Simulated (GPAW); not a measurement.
# MgSi (P4/mmm) in GPAW: reference runs

Reference runs on MgSi: the cell as given and a disturbed copy.

Everything below comes from runs of GPAW 26.7.0. Logs are shortened: lines on timing, memory, paths and dates and some standing lists are left out, and cuts for length are marked. The log counts tension as positive stress, the text compression.

## (1) Starting point

The structure is tetragonal, space group P4/mmm (No. 123). The conventional cell has a = 2.908 Å, b = 2.908 Å, c = 4.103 Å, α = 90.00°, β = 90.00°, γ = 90.00°. Si (site symmetry 4/mmm) has 8 Mg at 2.90 Å and 4 Si at 2.91 Å as nearest neighbours. Mg (site symmetry 4/mmm) is surrounded by 8 Si at 2.90 Å and 4 Mg at 2.91 Å.

The cell comes from a database or a generator and needn't be the stable form of this composition.

## (2) Single point, PBE

run.py reads:

```python
from ase import Atoms
from ase.dft.bandgap import bandgap
from ase.io import write
from ase.units import GPa
from gpaw import GPAW, PW

atoms = Atoms(['Si', 'Mg'],
              cell=[[2.908394, 0.0, 0.0],
                    [0.0, 2.908394, 0.0],
                    [0.0, 0.0, 4.103427]],
              scaled_positions=[[0.5, 0.5, 0.5],
                                [0.0, 0.0, 0.0]],
              pbc=True)

calc = GPAW(mode=PW(800),
            xc='PBE',
            kpts={'size': (9, 9, 7), 'gamma': True},
            occupations={'name': 'fermi-dirac', 'width': 0.05},
            nbands=15,
            convergence={'density': 1e-05, 'energy': 1e-05},
            maxiter=150,
            txt='gpaw.txt')
atoms.calc = calc
energy = atoms.get_potential_energy()
forces = atoms.get_forces()
stress = atoms.get_stress()
calc.write('gs.gpw')
write('result.traj', atoms)
print(f'Energy: {energy:.6f} eV')
print('Forces (eV/A):')
print(forces.round(4))
print('Stress (GPa):', (stress / GPa).round(3))
print('Fermi level:', round(calc.get_fermi_level(), 4), 'eV')
print(f'Gap: {bandgap(calc)[0]:.4f} eV, direct: {bandgap(calc, direct=True)[0]:.4f} eV')
```

Potentials or basis: GPAW PAW data sets (gpaw-data 1.2.1), pw.

Command:

```sh
$ OMP_NUM_THREADS=1 python run.py
```

gpaw.txt:

```text
__  _  _
 | _ |_)|_||  |
 |__||  | ||/\| - 26.7.0

Input parameters:
  mode=PW(ecut=800.0),
  convergence={'density': 1e-05, 'energy': 1e-05},
  kpts=MonkhorstPack(size=(9, 9, 7), gamma=True),
  maxiter=150,
  nbands=15,
  occupations=Occupations(name='fermi-dirac', width=0.05),
  xc=XC(name='PBE')

Diagonalizing LCAO Hamiltonian
Converting LCAO to pw mode
   .------.
  /|      |
 * |      |
 | | Si   |
 | |      |
 | .------.
 |/      /
 Mg-----*

Atoms  # Å, Bohr magnetons
|   | symbol |        x |        y |        z |    initial magnetic moments |
|---|--------|----------|----------|----------|-----------------------------|
| 0 |     Si | 1.454197 | 1.454197 | 2.051713 | ( 0.0000,  0.0000,  0.0000) |
| 1 |     Mg | 0.000000 | 0.000000 | 0.000000 | ( 0.0000,  0.0000,  0.0000) |

Unit cell  # Å
| periodic |        x |        y |        z |  lengths |    angles |
|----------|----------|----------|----------|----------|-----------|
|      yes | 2.908394 | 0.000000 | 0.000000 | 2.908394 | 90.000000 |
|      yes | 0.000000 | 2.908394 | 0.000000 | 2.908394 | 90.000000 |
|      yes | 0.000000 | 0.000000 | 4.103427 | 4.103427 | 90.000000 |

Number of symmetries: 16
Symmetry operations  # r_c * U_cc + t_c -> r_c
|    | kind |            matrix            |
|----|------|------------------------------|
|  0 |  E   |  1, 0, 0,  0, 1, 0,  0, 0, 1 |
|  1 |  σ   |  1, 0, 0,  0, 1, 0,  0, 0,-1 |
|  2 |  σ   |  1, 0, 0,  0,-1, 0,  0, 0, 1 |
|  3 |  C2  |  1, 0, 0,  0,-1, 0,  0, 0,-1 |
|  4 |  σ   |  0, 1, 0,  1, 0, 0,  0, 0, 1 |
|  5 |  C2  |  0, 1, 0,  1, 0, 0,  0, 0,-1 |
|  6 |  C4  |  0, 1, 0, -1, 0, 0,  0, 0, 1 |
|  7 |  S4  |  0, 1, 0, -1, 0, 0,  0, 0,-1 |
|  8 |  C4  |  0,-1, 0,  1, 0, 0,  0, 0, 1 |
|  9 |  S4  |  0,-1, 0,  1, 0, 0,  0, 0,-1 |
| 10 |  σ   |  0,-1, 0, -1, 0, 0,  0, 0, 1 |
| 11 |  C2  |  0,-1, 0, -1, 0, 0,  0, 0,-1 |
| 12 |  σ   | -1, 0, 0,  0, 1, 0,  0, 0, 1 |
| 13 |  C2  | -1, 0, 0,  0, 1, 0,  0, 0,-1 |
| 14 |  C2  | -1, 0, 0,  0,-1, 0,  0, 0, 1 |
| 15 |  i   | -1, 0, 0,  0,-1, 0,  0, 0,-1 |

BZ-sampling:
  Number of BZ points: 567
  Number of IBZ points: 60

  Monkhorst-Pack size: [9, 9, 7]
  Monkhorst-Pack shift: [0, 0, 0]

K-points  # in reciprocal-cell coordinates
|     |                                coordinates |     weight |
|-----|--------------------------------------------|------------|
|   0 | (  0.00000000,   0.00000000,   0.00000000) | 0.00176367 |
|   1 | (  0.00000000,   0.00000000,   0.14285714) | 0.00352734 |
|   2 | (  0.00000000,   0.00000000,   0.28571429) | 0.00352734 |
|   3 | (  0.00000000,   0.00000000,   0.42857143) | 0.00352734 |
|   4 | (  0.11111111,   0.00000000,   0.00000000) | 0.00705467 |
|   5 | (  0.11111111,   0.00000000,   0.14285714) | 0.01410935 |
|   6 | (  0.11111111,   0.00000000,   0.28571429) | 0.01410935 |
|   7 | (  0.11111111,   0.00000000,   0.42857143) | 0.01410935 |
|   8 | (  0.11111111,   0.11111111,   0.00000000) | 0.00705467 |
|   9 | (  0.11111111,   0.11111111,   0.14285714) | 0.01410935 |
| ... |                                            |            |
|  59 | (  0.44444444,   0.44444444,   0.42857143) | 0.01410935 |

Plane wave coefficients: 1805
Cutoff: 800.0 eV

Spin-components: 1 (collinear spins)
Bands:           15
Projectors:      10
Spin-degeneracy: 2
Datatype:        complex128

Parallelization:
  kpt:    1
  domain: 1
  band:   1

Density:
  Valence electrons: 14.0
  Components: 1
  Grid points: [20 20 27]
  Charge: 0.0  # |e|

Potential:
  Grid points: [20 20 27]

species:
  Si:
    name:    Silicon
    Z:       14.0
    valence: 4
    core:    10
    charge:  0.0  # [|e|]
    compensation charges:
      type: gauss
      rc: 0.33  # [Å]
      lmax: 2
    cutoffs:
      filter: 1.86  # [Å]
      core: 2.06  # [Å]
    projectors
    | kind |    occ | energy [eV] | rcut [Å] |
    |------|--------|-------------|----------|
    |   3s |  2.000 |     -10.812 |    1.058 |
    |   3p |  2.000 |      -4.081 |    1.058 |
    |    s |        |      16.399 |    1.058 |
    |    p |        |      23.130 |    1.058 |
    |    d |        |       0.000 |    1.058 |

    Using partial waves for Si as LCAO basis

  Mg:
    name:    Magnesium
    Z:       12.0
    valence: 10
    core:    2
    charge:  0.0  # [|e|]
    compensation charges:
      type: gauss
      rc: 0.33  # [Å]
      lmax: 2
    cutoffs:
      filter: 1.86  # [Å]
      core: 0.54  # [Å]
    projectors
    | kind |    occ | energy [eV] | rcut [Å] |
    |------|--------|-------------|----------|
    |   2s |  2.000 |     -79.840 |    1.090 |
    |   3s |  2.000 |      -4.705 |    1.090 |
    |   2p |  6.000 |     -46.613 |    1.085 |
    |   3p |  0.000 |      -1.330 |    1.085 |
    |    d |        |       0.000 |    1.037 |

    Using partial waves for Mg as LCAO basis

Reference energy: -13335.989139  # eV

eigensolver:
  PPCG
  Converge bands: occupied
  niter=2

density mixing:
  MSR1-Mixer
  Pratt-step length: 0.05
  Maximum mixing coefficient: 0.75
  Old densities: 10
  SVD Regularization: 0.005
  Good broyden scale: 1.0
  Trust region scale: 1.0
  Backstep threshold: 4.0
  History deletion threshold: 6.0
  Fourier metric: weight=20.0, sigma=0.015

occupation numbers:
  Fermi-Dirac:
    width: 0.0500  # eV

poisson solver:
  ecut: 6400.0  # eV

xc functional:
  name: PBE with 2 nearest neighbor stencil

convergence criteria:
- Maximum integral of absolute [dens]ity change: 1e-05 electrons / valence electron
- Maximum [total energy] change in last 3 cyles: 1e-05 eV / valence electron
- Maximum integral of absolute [eigenst]ate change: 4e-08 eV^2 / valence electron
maximum number of iterations: 150

SCF iterations
|iter     | |      energy | eigst |  dens |
|---------|-|-------------|-------|-------|
|iter:   1| |   -6.880679 | +0.22 |       |
|iter:   2| |   -6.863707 | -2.28 | -1.30 |
|iter:   3| |   -6.798311 | -1.92 | -1.33 |
|iter:   4| |   -6.798643 | -3.64 | -1.99 |
|iter:   5| |   -6.798540 | -4.28 | -2.49 |
|iter:   6| |   -6.798543c| -5.95 | -3.41 |
|iter:   7| |   -6.798543c| -7.46c| -4.03 |
|iter:   8| |   -6.798543c| -7.21 | -4.46 |
|iter:   9| |   -6.798543c| -9.09c| -5.72c|

Converged in 9 steps
Energy contributions relative to reference atoms: (reference = -13335.989139)

Energy contributions:
  Kinetic:           3.271876
  Coulomb:          -0.717733
  Zero:             -0.036559
  External:          0.000000
  Xc:               -9.312522
  Entropy:          -0.007211
  Spinorbit:         0.000000
  ----------------------------
  Free energy:      -6.802148
  Extrapolated:     -6.798543

dipole moment: (-4.185361, -4.185361, -5.905088)  # |e|*Ang

Fermi level: 6.343
Eigenvalues  # (at kpt = [0.000, 0.000, 0.000])
| band index |      eig [eV] | occ [0-2] |
|------------|---------------|-----------|
|          0 |       -69.840 |     2.000 |
|          1 |       -36.605 |     2.000 |
|          2 |       -36.605 |     2.000 |
|          3 |       -36.604 |     2.000 |
|          4 |        -4.787 |     2.000 |
|          5 |         3.629 |     2.000 |
|          6 |         5.486 |     2.000 |
|          7 |        10.828 |     0.000 |
|          8 |        10.828 |     0.000 |
|          9 |        11.897 |     0.000 |
|         10 |        14.828 |     0.000 |
|         11 |        18.946 |     0.000 |
|         12 |        18.946 |     0.000 |
|         13 |        19.392 |     0.000 |
|         14 |        20.178 |     0.000 |

No gap
No difference between direct/indirect transitions

Forces  # eV/Ang
|       x |       y |       z |
|---------|---------|---------|
| 0.00000 | 0.00000 | 0.00000 |  # Si   0
| 0.00000 | 0.00000 | 0.00000 |  # Mg   1

Stress tensor  # eV/Ang^3
|         x |         y |        z |
|-----------|-----------|----------|
| -0.013814 |  0.000000 | 0.000000 |
|  0.000000 | -0.013814 | 0.000000 |
|  0.000000 |  0.000000 | 0.027008 |

# Writing to gs.gpw (mode='')
```

Wall time 14 s (1 thread of INTEL XEON PLATINUM 8581C at 2.30GHz (Emerald Rapids), shared host); peak memory 0.18 GiB.

Results:

| Quantity | Value |
| --- | --- |
| Free energy | -6.8021 eV |
| Pressure | 0.0 GPa |
| Band gap on the k mesh | none (metal or under the smearing width) |

## (3) Single point, PBE (atoms moved at random, drawn with an rms of 0.05 Å)

Edit run.py of step 2 so:

```diff
@@ -1,4 +1,3 @@
-from ase import Atoms
 from ase.dft.bandgap import bandgap
-from ase.io import write
+from ase.io import read, write
 from ase.units import GPa
@@ -6,9 +5,3 @@
 
-atoms = Atoms(['Si', 'Mg'],
-              cell=[[2.908394, 0.0, 0.0],
-                    [0.0, 2.908394, 0.0],
-                    [0.0, 0.0, 4.103427]],
-              scaled_positions=[[0.5, 0.5, 0.5],
-                                [0.0, 0.0, 0.0]],
-              pbc=True)
+atoms = read('MgSi.xyz')
```

MgSi.xyz reads:

```xyz
2
Lattice="2.9083940000 0.0000000000 0.0000000000 0.0000000000 2.9083940000 0.0000000000 0.0000000000 0.0000000000 4.1034270000" Properties=species:S:1:pos:R:3 pbc="T T T"
Si     1.4730084924      1.3973175385      2.0028950290
Mg    -0.0127678497      0.0234125717      0.0126467620
```

Potentials or basis: GPAW PAW data sets (gpaw-data 1.2.1), pw.

Command:

```sh
$ OMP_NUM_THREADS=1 python run.py
```

gpaw.txt:

```text
__  _  _
 | _ |_)|_||  |
 |__||  | ||/\| - 26.7.0

Input parameters:
  mode=PW(ecut=800.0),
  convergence={'density': 1e-05, 'energy': 1e-05},
  kpts=MonkhorstPack(size=(9, 9, 7), gamma=True),
  maxiter=150,
  nbands=15,
  occupations=Occupations(name='fermi-dirac', width=0.05),
  xc=XC(name='PBE')

Diagonalizing LCAO Hamiltonian
Converting LCAO to pw mode
   .------.
  /|      |
 * |      |
 | |      |
 | |  Si  |
 | .------.
 |/      /
 *------Mg

Atoms  # Å, Bohr magnetons
|   | symbol |         x |        y |        z |    initial magnetic moments |
|---|--------|-----------|----------|----------|-----------------------------|
| 0 |     Si |  1.473008 | 1.397318 | 2.002895 | ( 0.0000,  0.0000,  0.0000) |
| 1 |     Mg | -0.012768 | 0.023413 | 0.012647 | ( 0.0000,  0.0000,  0.0000) |

Unit cell  # Å
| periodic |        x |        y |        z |  lengths |    angles |
|----------|----------|----------|----------|----------|-----------|
|      yes | 2.908394 | 0.000000 | 0.000000 | 2.908394 | 90.000000 |
|      yes | 0.000000 | 2.908394 | 0.000000 | 2.908394 | 90.000000 |
|      yes | 0.000000 | 0.000000 | 4.103427 | 4.103427 | 90.000000 |

Number of symmetries: 1
Symmetry operations  # r_c * U_cc + t_c -> r_c
|   | kind |            matrix            |
|---|------|------------------------------|
| 0 |  E   |  1, 0, 0,  0, 1, 0,  0, 0, 1 |

BZ-sampling:
  Number of BZ points: 567
  Number of IBZ points: 284

  Monkhorst-Pack size: [9, 9, 7]
  Monkhorst-Pack shift: [0, 0, 0]

K-points  # in reciprocal-cell coordinates
|     |                                coordinates |     weight |
|-----|--------------------------------------------|------------|
|   0 | (  0.00000000,   0.00000000,   0.00000000) | 0.00176367 |
|   1 | (  0.00000000,   0.00000000,   0.14285714) | 0.00352734 |
|   2 | (  0.00000000,   0.00000000,   0.28571429) | 0.00352734 |
|   3 | (  0.00000000,   0.00000000,   0.42857143) | 0.00352734 |
|   4 | (  0.00000000,   0.11111111,  -0.42857143) | 0.00352734 |
|   5 | (  0.00000000,   0.11111111,  -0.28571429) | 0.00352734 |
|   6 | (  0.00000000,   0.11111111,  -0.14285714) | 0.00352734 |
|   7 | (  0.00000000,   0.11111111,   0.00000000) | 0.00352734 |
|   8 | (  0.00000000,   0.11111111,   0.14285714) | 0.00352734 |
|   9 | (  0.00000000,   0.11111111,   0.28571429) | 0.00352734 |
| ... |                                            |            |
| 283 | (  0.44444444,   0.44444444,   0.42857143) | 0.00352734 |

Plane wave coefficients: 1805
Cutoff: 800.0 eV

Spin-components: 1 (collinear spins)
Bands:           15
Projectors:      10
Spin-degeneracy: 2
Datatype:        complex128

Parallelization:
  kpt:    1
  domain: 1
  band:   1

Density:
  Valence electrons: 14.0
  Components: 1
  Grid points: [20 20 27]
  Charge: 0.0  # |e|

Potential:
  Grid points: [20 20 27]

species:
  Si:
    name:    Silicon
    Z:       14.0
    valence: 4
    core:    10
    charge:  0.0  # [|e|]
    compensation charges:
      type: gauss
      rc: 0.33  # [Å]
      lmax: 2
    cutoffs:
      filter: 1.86  # [Å]
      core: 2.06  # [Å]
    projectors
    | kind |    occ | energy [eV] | rcut [Å] |
    |------|--------|-------------|----------|
    |   3s |  2.000 |     -10.812 |    1.058 |
    |   3p |  2.000 |      -4.081 |    1.058 |
    |    s |        |      16.399 |    1.058 |
    |    p |        |      23.130 |    1.058 |
    |    d |        |       0.000 |    1.058 |

    Using partial waves for Si as LCAO basis

  Mg:
    name:    Magnesium
    Z:       12.0
    valence: 10
    core:    2
    charge:  0.0  # [|e|]
    compensation charges:
      type: gauss
      rc: 0.33  # [Å]
      lmax: 2
    cutoffs:
      filter: 1.86  # [Å]
      core: 0.54  # [Å]
    projectors
    | kind |    occ | energy [eV] | rcut [Å] |
    |------|--------|-------------|----------|
    |   2s |  2.000 |     -79.840 |    1.090 |
    |   3s |  2.000 |      -4.705 |    1.090 |
    |   2p |  6.000 |     -46.613 |    1.085 |
    |   3p |  0.000 |      -1.330 |    1.085 |
    |    d |        |       0.000 |    1.037 |

    Using partial waves for Mg as LCAO basis

Reference energy: -13335.989139  # eV

eigensolver:
  PPCG
  Converge bands: occupied
  niter=2

density mixing:
  MSR1-Mixer
  Pratt-step length: 0.05
  Maximum mixing coefficient: 0.75
  Old densities: 10
  SVD Regularization: 0.005
  Good broyden scale: 1.0
  Trust region scale: 1.0
  Backstep threshold: 4.0
  History deletion threshold: 6.0
  Fourier metric: weight=20.0, sigma=0.015

occupation numbers:
  Fermi-Dirac:
    width: 0.0500  # eV

poisson solver:
  ecut: 6400.0  # eV

xc functional:
  name: PBE with 2 nearest neighbor stencil

convergence criteria:
- Maximum integral of absolute [dens]ity change: 1e-05 electrons / valence electron
- Maximum [total energy] change in last 3 cyles: 1e-05 eV / valence electron
- Maximum integral of absolute [eigenst]ate change: 4e-08 eV^2 / valence electron
maximum number of iterations: 150

SCF iterations
|iter     | |      energy | eigst |  dens |
|---------|-|-------------|-------|-------|
|iter:   1| |   -6.870056 | +0.21 |       |
|iter:   2| |   -6.852599 | -2.29 | -1.30 |
|iter:   3| |   -6.785044 | -1.91 | -1.33 |
|iter:   4| |   -6.785190 | -3.60 | -1.98 |
|iter:   5| |   -6.785088 | -4.17 | -2.45 |
|iter:   6| |   -6.785091c| -5.89 | -3.38 |
|iter:   7| |   -6.785091c| -7.44c| -4.03 |
|iter:   8| |   -6.785091c| -7.38 | -4.44 |
|iter:   9| |   -6.785091c| -8.77c| -5.28c|

Converged in 9 steps
Energy contributions relative to reference atoms: (reference = -13335.989139)

Energy contributions:
  Kinetic:           3.447095
  Coulomb:          -0.854352
  Zero:             -0.036732
  External:          0.000000
  Xc:               -9.337464
  Entropy:          -0.007274
  Spinorbit:         0.000000
  ----------------------------
  Free energy:      -6.788728
  Extrapolated:     -6.785091

dipole moment: (4.159344, -4.176584, -5.816446)  # |e|*Ang

Fermi level: 6.338
Eigenvalues  # (at kpt = [0.000, 0.000, 0.000])
| band index |      eig [eV] | occ [0-2] |
|------------|---------------|-----------|
|          0 |       -69.838 |     2.000 |
|          1 |       -36.603 |     2.000 |
|          2 |       -36.603 |     2.000 |
|          3 |       -36.602 |     2.000 |
|          4 |        -4.791 |     2.000 |
|          5 |         3.629 |     2.000 |
|          6 |         5.484 |     2.000 |
|          7 |        10.816 |     0.000 |
|          8 |        10.822 |     0.000 |
|          9 |        11.898 |     0.000 |
|         10 |        14.805 |     0.000 |
|         11 |        18.947 |     0.000 |
|         12 |        18.966 |     0.000 |
|         13 |        19.383 |     0.000 |
|         14 |        20.189 |     0.000 |

No gap
No difference between direct/indirect transitions

Forces  # eV/Ang
|        x |        y |        z |
|----------|----------|----------|
| -0.05532 |  0.13845 |  0.23215 |  # Si   0
|  0.05534 | -0.13850 | -0.23217 |  # Mg   1

Stress tensor  # eV/Ang^3
|         x |         y |         z |
|-----------|-----------|-----------|
| -0.014985 |  0.000454 |  0.000686 |
|  0.000454 | -0.014757 | -0.001721 |
|  0.000686 | -0.001721 |  0.024819 |

# Writing to gs.gpw (mode='')
```

It took 58 s on 1 thread of INTEL XEON PLATINUM 8581C at 2.30GHz (Emerald Rapids), shared host; peak memory 0.36 GiB.

What came out:

```yaml
Free_energy: -6.7887 eV
Pressure: 0.3 GPa
Largest_force: 0.276 eV/Å
Band_gap_on_the_k_mesh: none (metal or under the smearing width)
```

Forces on the atoms (eV/Å):
```
Si  -0.055  0.138  0.232
Mg   0.055 -0.138 -0.232
```

Stress tensor (GPa, compression positive):
```
 2.40 -0.07 -0.11
-0.07  2.36  0.28
-0.11  0.28 -3.98
```

Levels at points of the mesh, in eV from the Fermi level:
| k point | band 5 | band 6 | band 7 | band 8 | band 9 | band 10 |
| --- | --- | --- | --- | --- | --- | --- |
| (0.00, 0.00, 0.00) | -11.13 | -2.71 | -0.85 | 4.48 | 4.48 | 5.56 |
